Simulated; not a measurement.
# AlH5OSi2: a spread of methods and bases, part 2 of 2

Gaussian basis; the settings change from run to run.

## (9) wB97M-V/def2-SVPD

This run has a point charge of 0.50 e beside it, high accuracy.

Contents of in.yaml:

```yaml
crystal:
  periodic: [false, false, false]
  atoms:
    - {symbol: Si, position_ang: [-0.707678, 0.965594, -1.261976]}
    - {symbol: Si, position_ang: [0.139160, -0.828238, -0.022387]}
    - {symbol: O, position_ang: [1.594514, -0.538771, 0.800977]}
    - {symbol: Al, position_ang: [0.614767, -0.838998, 2.204150]}
    - {symbol: H, position_ang: [-2.092022, 0.629643, -1.696109]}
    - {symbol: H, position_ang: [-0.756087, 2.189348, -0.417037]}
    - {symbol: H, position_ang: [0.110549, 1.255407, -2.472636]}
    - {symbol: H, position_ang: [0.175912, -2.048435, -0.883345]}
    - {symbol: H, position_ang: [1.009385, -0.831849, 3.731364]}
basis:
  gaussian: {orbitals: def2-SVPD, point_charges: [{charge: 0.50, position_ang: [6.122, -0.521, 0.127]}]}
hamiltonian: {xc: {name: wB97M-V}}
accuracy: high
output: {forces: true}
```

On the command line:

```
dft run in.yaml --threads 2 --pin off --events-out ev --progress --plain --max-ram 4352MiB
```

Output:

```text
Functional definition: wB97M-V
  name "wB97M-V"
  cite "Mardirossian & Head-Gordon, J. Chem. Phys. 144, 214110 (2016) doi:10.1063/1.4952647"
  cite "Becke, J. Chem. Phys. 107, 8554 (1997) doi:10.1063/1.475007"
  cite "Vydrov & Van Voorhis, J. Chem. Phys. 133, 244103 (2010) doi:10.1063/1.3521275"
  # Of w^i u^j: cxij and so on, Table III.
  parameter omega = 0.3/bohr
  parameter cx = 0.15
  parameter cx01 = 1.007
  parameter cx10 = 0.259
  parameter css00 = 0.443
  parameter css04 = -1.437
  parameter css10 = -4.535
  parameter css20 = -3.390
  parameter css43 = 4.278
  parameter cos00 = 1.000
  parameter cos10 = 1.358
  parameter cos20 = 2.924
  parameter cos21 = -8.812
  parameter cos60 = -1.390
  parameter cos61 = 9.142
  parameter b = 6.0
  parameter c = 0.01
  gx(w, u) = 1 - cx + cx01*u + cx10*w
  gss(w, u) = css00 + css04*u^4 + css10*w + css20*w^2 + css43*w^4*u^3
  gos(w, u) = cos00 + cos10*w + (cos20 + cos21*u)*w^2 + (cos60 + cos61*u)*w^6
  exchange = spin_sum(e_x_unif_sr(omega)*gx(b97_w, b97_u_x)) + cx*exact_x_sr(omega) + exact_x_lr(omega)
  correlation = spin_sum(e_c_pw_mod_same_spin*gss(b97_w, b97_u_same))
      + integral(e_c_pw_mod_opposite_spin*gos(b97_w_opposite, b97_u_opposite)) + vv10(b, c)
2592 factors; integrals over basis functions are off by at most 3.7e-9 eV
623 factors; integrals over basis functions are off by at most 2.1e-9 eV
mean field evaluation 1: about -24463.3815 eV, gradient 5.8e1 eV
mean field evaluation 2: about -24452.2782 eV, gradient 9.6e1 eV
mean field evaluation 4: about -24470.0689 eV, gradient 6.5e-1 eV
mean field evaluation 8: about -24470.1454 eV, gradient 9.1e-2 eV
mean field evaluation 16: about -24470.1455 eV, gradient 2.6e-4 eV
mean field -24470.14551580 eV, -899.2612612453 hartree, gradient 6.9e-8 eV, S^2 0.000000; 0 other end points of the search recorded, 0 dependent functions left out
the calculation of the forces begins
reference -24470.14552256 eV, -899.2612614936 hartree; 27, 27 occupied and 108, 108 virtual orbitals, 2592 factors
Total energy: -24470.14552256 eV, -899.2612614936 hartree
Atom 0 at    -0.707678     0.965594    -1.261976 Å, force    -0.059379     0.060437    -0.033660 eV/Å
Atom 1 at     0.139160    -0.828238    -0.022387 Å, force    -0.970959    -0.188417    -0.560899 eV/Å
Atom 2 at     1.594514    -0.538771     0.800977 Å, force     1.401598     0.288023    -0.080322 eV/Å
Atom 3 at     0.614767    -0.838998     2.204150 Å, force    -0.402114    -0.109210     0.767505 eV/Å
Atom 4 at    -2.092022     0.629643    -1.696109 Å, force     0.030708    -0.017599     0.014043 eV/Å
Atom 5 at    -0.756087     2.189348    -0.417037 Å, force     0.021278    -0.012915     0.014347 eV/Å
Atom 6 at     0.110549     1.255407    -2.472636 Å, force     0.023533    -0.026700     0.019006 eV/Å
Atom 7 at     0.175912    -2.048435    -0.883345 Å, force     0.040374     0.006103     0.011449 eV/Å
Atom 8 at     1.009385    -0.831849     3.731364 Å, force    -0.018389    -0.004367    -0.151582 eV/Å
Dipole moment:    -0.367874    -0.067841     0.299932 e Å
```

Wall time 75 s (2 threads of Arm Neoverse V2, shared host); peak memory 1.1 GiB.

Largest force 1.433 eV/Å, dipole 2.30 D.

## (10) B97M-V/aug-cc-pVDZ

Options: atoms shaken by 0.15 Å.

Contents of in.yaml:

```yaml
crystal:
  periodic: [false, false, false]
  atoms:
    - {symbol: Si, position_ang: [-1.014392, 0.953287, -1.123588]}
    - {symbol: Si, position_ang: [0.216550, -0.726010, 0.323756]}
    - {symbol: O, position_ang: [1.462074, -0.365490, 0.804136]}
    - {symbol: Al, position_ang: [0.540576, -0.860635, 2.457165]}
    - {symbol: H, position_ang: [-2.303333, 0.804801, -1.610346]}
    - {symbol: H, position_ang: [-0.939686, 1.861015, -0.552755]}
    - {symbol: H, position_ang: [0.198993, 1.194721, -2.454769]}
    - {symbol: H, position_ang: [0.056253, -2.175575, -1.029610]}
    - {symbol: H, position_ang: [0.928466, -0.934329, 3.743938]}
basis:
  gaussian: {orbitals: aug-cc-pVDZ}
hamiltonian: {xc: {name: B97M-V}}
```

Launched as before.

Output:

```text
Functional definition: B97M-V
  name "B97M-V"
  cite "Mardirossian & Head-Gordon, J. Chem. Phys. 142, 074111 (2015) doi:10.1063/1.4907719"
  cite "Becke, J. Chem. Phys. 107, 8554 (1997) doi:10.1063/1.475007"
  cite "Vydrov & Van Voorhis, J. Chem. Phys. 133, 244103 (2010) doi:10.1063/1.3521275"
  # Of w^i u^j: cxij and so on, Table III.
  parameter cx00 = 1.000
  parameter cx01 = 1.308
  parameter cx02 = 1.901
  parameter cx10 = 0.416
  parameter cx11 = 3.070
  parameter css00 = 1.000
  parameter css02 = -1.855
  parameter css10 = -5.668
  parameter css32 = -20.497
  parameter css42 = -20.364
  parameter cos00 = 1.000
  parameter cos01 = 1.573
  parameter cos03 = -6.298
  parameter cos10 = 2.535
  parameter cos32 = -6.427
  parameter b = 6.0
  parameter c = 0.01
  gx(w, u) = cx00 + cx01*u + cx02*u^2 + (cx10 + cx11*u)*w
  gss(w, u) = css00 + css02*u^2 + css10*w + (css32*w^3 + css42*w^4)*u^2
  gos(w, u) = cos00 + cos01*u + cos03*u^3 + cos10*w + cos32*w^3*u^2
  exchange = spin_sum(e_x_unif_s*gx(b97_w, b97_u_x))
  correlation = spin_sum(e_c_pw_mod_same_spin*gss(b97_w, b97_u_same))
      + integral(e_c_pw_mod_opposite_spin*gos(b97_w_opposite, b97_u_opposite)) + vv10(b, c)
1471 factors; their error is unknown
mean field evaluation 1: about -24456.5473 eV, gradient 7.1e1 eV
mean field evaluation 2: about -24309.4857 eV, gradient 2.1e2 eV
mean field evaluation 4: about -24466.2316 eV, gradient 1.5e1 eV
mean field evaluation 8: about -24467.1454 eV, gradient 1.0e-1 eV
mean field evaluation 16: about -24467.0574 eV, gradient 8.0e-4 eV
mean field -24467.05743418 eV, -899.1477763390 hartree, gradient 2.4e-5 eV, S^2 0.000000; 0 other end points of the search recorded, 0 dependent functions left out
reference -24467.05756793 eV, -899.1477812541 hartree; 27, 27 occupied and 122, 122 virtual orbitals, 1471 factors
Total energy: -24467.05756793 eV, -899.1477812541 hartree
```

Wall time 13 s (2 threads of Arm Neoverse V2, shared host).

## (11) All runs side by side

| level | charge | multiplicity | geometry | functions | energy (eV) | time |
| --- | --- | --- | --- | --- | --- | --- |
| SPW92/6-31G* | 0 | 1 | relaxed | 82 | -24372.064 | 0.55 s |
| wB97/def2-SVP | 0 | 1 | relaxed | 93 | -24470.881 | 3.2 s |
| BHLYP/def2-mTZVPP | 0 | 1 | shaken | 125 | -24481.191 | 1.1 s |
| revPBE0/x2c-TZVPPall | 0 | 1 | shaken | 227 | -24524.141 | 5.5 s |
| wB97M-V/6-31G | 0 | 3 | relaxed, point charge | 58 | -24471.015 | 21 s |
| HSE06/def2-mTZVPP | 0 | 1 | relaxed, point charge | 125 | -24511.695 | 2.9 s |
| wB97/6-31G* | 1 | 2 | shaken | 82 | -24469.565 | 4.5 s |
| wB97M-V/def2-SVPD | 0 | 1 | relaxed, point charge | 135 | -24470.146 | 75 s |
| B97M-V/aug-cc-pVDZ | 0 | 1 | shaken | 149 | -24467.058 | 13 s |

## (12) What came out

The summary covers parts 1 to 2.

| quantity | value |
| --- | --- |
| runs | 9 |
| quickest | SPW92/6-31G*, 0.55 s |
| slowest | wB97M-V/def2-SVPD, 75 s |
| spread of total energies, same state and geometry | 98.8 eV |

wB97M-V/def2-SVPD took 136 times as long as SPW92/6-31G*. The jobs differ in tasks and options as well as level. Total energies at one charge and spin differ by 99 eV between levels, so only differences within one level mean anything.
